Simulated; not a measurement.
Molecular dynamics of Na$_{3}$Y$_{4}$S$_{8}$, charge -1

Input file:

```yaml
accuracy: low
crystal:
  lattice:
    - [-4.015276, -2.318221, 6.666868]
    - [4.015276, -2.318221, 6.666868]
    - [0.0, 4.636441, 6.666868]
  atoms:
    - { symbol: Na, position: [0.0, 0.0, 0.0] }
    - { symbol: "Y", position: [0.5, 0.5, 0.5] }
    - { symbol: S, position: [0.2429159, 0.2429159, 0.2429159] }
    - { symbol: S, position: [0.7570841, 0.7570841, 0.7570841] }
    - { symbol: Na, position: [0.5, 0.5, 0.0] }
    - { symbol: "Y", position: [0.0, 0.0, 0.5] }
    - { symbol: S, position: [0.7429159, 0.7429159, 0.2429159] }
    - { symbol: S, position: [0.2570841, 0.2570841, 0.7570841] }
    - { symbol: "Y", position: [0.0, 0.5, 0.0] }
    - { symbol: S, position: [0.7429159, 0.2429159, 0.7429159] }
    - { symbol: S, position: [0.2570841, 0.7570841, 0.2570841] }
    - { symbol: Na, position: [0.0, 0.5, 0.5] }
    - { symbol: "Y", position: [0.5, 0.0, 0.0] }
    - { symbol: S, position: [0.2429159, 0.7429159, 0.7429159] }
    - { symbol: S, position: [0.7570841, 0.2570841, 0.2570841] }
total_charge: -1
basis:
  ecutwfc: 420.0
kpoints:
  mp_grid: { grid: [2, 2, 2] }
hamiltonian:
  xc: pbe
scf:
  occupations: { method: fermi_dirac, width: 0.002 }
  lower_state_search: "off"
  max_iter: 89
md:
  timestep: 2
  n_steps: 200
  ensemble: nve
  temperature: 1400.0
  initial_velocities: maxwell_boltzmann
  seed: 392452
```

Launched with:

```bash
$ dft run input.yaml --threads 2 --pin off --max-ram 5120MiB --backend cpu --events-out ev --progress --plain --runs-dir out
```

It starts from an unrelaxed structure (largest force component 0.34 eV/Å).

Output, in part (step lines):

```
md step     0: t =     0.00 fs  T =  1400.0 K  F+E_penalty+E_count = -27092.05451680 eV  E_kin = 2.533496 eV  conserved = -27089.52102082 eV  (9 SCF iters)
md step     1: t =     2.00 fs  T =  1389.8 K  F+E_penalty+E_count = -27092.03600222 eV  E_kin = 2.515043 eV  conserved = -27089.52095892 eV  (7 SCF iters)
md step     2: t =     4.00 fs  T =  1367.4 K  F+E_penalty+E_count = -27091.99545231 eV  E_kin = 2.474579 eV  conserved = -27089.52087285 eV  (7 SCF iters)
md step     3: t =     6.00 fs  T =  1333.6 K  F+E_penalty+E_count = -27091.93414098 eV  E_kin = 2.413377 eV  conserved = -27089.52076404 eV  (7 SCF iters)
md step     4: t =     8.00 fs  T =  1289.3 K  F+E_penalty+E_count = -27091.85373135 eV  E_kin = 2.333097 eV  conserved = -27089.52063414 eV  (7 SCF iters)
md step     5: t =    10.00 fs  T =  1235.5 K  F+E_penalty+E_count = -27091.75624797 eV  E_kin = 2.235763 eV  conserved = -27089.52048484 eV  (3 SCF iters)
md step     6: t =    12.00 fs  T =  1173.6 K  F+E_penalty+E_count = -27091.64404597 eV  E_kin = 2.123728 eV  conserved = -27089.52031831 eV  (3 SCF iters)
md step     7: t =    14.00 fs  T =  1105.0 K  F+E_penalty+E_count = -27091.51977468 eV  E_kin = 1.999637 eV  conserved = -27089.52013742 eV  (3 SCF iters)
[... lines left out ...]
md step   199: t =   398.00 fs  T =   787.3 K  F+E_penalty+E_count = -27090.94453704 eV  E_kin = 1.424747 eV  conserved = -27089.51978976 eV  (3 SCF iters)
md step   200: t =   400.00 fs  T =   742.4 K  F+E_penalty+E_count = -27090.86304471 eV  E_kin = 1.343426 eV  conserved = -27089.51961899 eV  (7 SCF iters)
```

The steps, from the saved trajectory:

```
time (fs)  T (K)  potential energy less start (eV)  conserved less start (meV/atom)
        0   1400                             0.000                             0.00
       12   1174                             0.410                             0.05
       24    721                             1.230                             0.13
       36    388                             1.834                             0.17
       48    362                             1.881                             0.13
       60    507                             1.617                             0.08
       72    612                             1.427                             0.08
       84    634                             1.388                             0.10
       96    650                             1.359                             0.11
      108    728                             1.217                             0.10
      120    830                             1.033                             0.07
      132    840                             1.014                             0.08
      144    776                             1.131                             0.11
      156    740                             1.196                             0.11
      168    740                             1.196                             0.09
      180    699                             1.269                             0.08
      192    597                             1.455                             0.10
      204    517                             1.600                             0.13
      216    595                             1.459                             0.14
      228    831                             1.031                             0.09
      240   1028                             0.673                             0.05
      252   1015                             0.698                             0.06
      264    802                             1.084                             0.09
      276    554                             1.532                             0.13
      288    433                             1.752                             0.14
      300    478                             1.670                             0.12
      312    634                             1.387                             0.09
      324    761                             1.157                             0.06
      336    738                             1.199                             0.08
      348    654                             1.352                             0.13
      360    721                             1.231                             0.12
      372    916                             0.876                             0.07
      384    995                             0.734                             0.04
      396    831                             1.031                             0.07
```

All steps were run. The conserved energy stayed within 0.17 meV per atom of its start (net change 0.093 meV per atom), so the integration is sound. Over the second half the temperature averaged 0.53 of the 1400 K drawn at the start: a run that starts near a minimum puts about half its kinetic energy into the potential. A run of 0.4 ps of so small a system gives no equilibrium averages. The smearing is very narrow for this mesh. Limits of this set-up: no spin, though dangling bonds at a vacancy may carry it, a small cell, in which the defect meets its images, a typed lattice constant that wasn't relaxed here, low accuracy level, charged cell in a uniform background, uncorrected.

Mean squared displacements from the first frame to the last, about the centre of mass: Na 0.14 Å², Y 0.04 Å², S 0.03 Å².

Last frame:

```xyz
15
Lattice="-4.0153 -2.3182 6.6669 4.0153 -2.3182 6.6669 0.0000 4.6364 6.6669" Properties=species:S:1:pos:R:3
Na 0.450 -0.205 -0.143
Y 0.232 -0.091 10.214
S -0.231 0.115 4.865
S -0.016 0.191 15.183
Na -0.082 -2.081 6.930
Y -0.132 2.286 3.252
S -0.040 -2.510 11.560
S -0.047 2.357 8.536
Y 1.909 -1.124 3.205
S -1.933 1.035 11.455
S 1.973 -1.252 8.523
Na 2.071 1.236 6.554
Y -2.069 -1.078 3.297
S 2.022 1.075 11.493
S -1.873 -1.067 8.472
```

Time of the run: 12 min on 2 threads of Arm Neoverse V1 (shared host), peak memory 0.91 GiB.
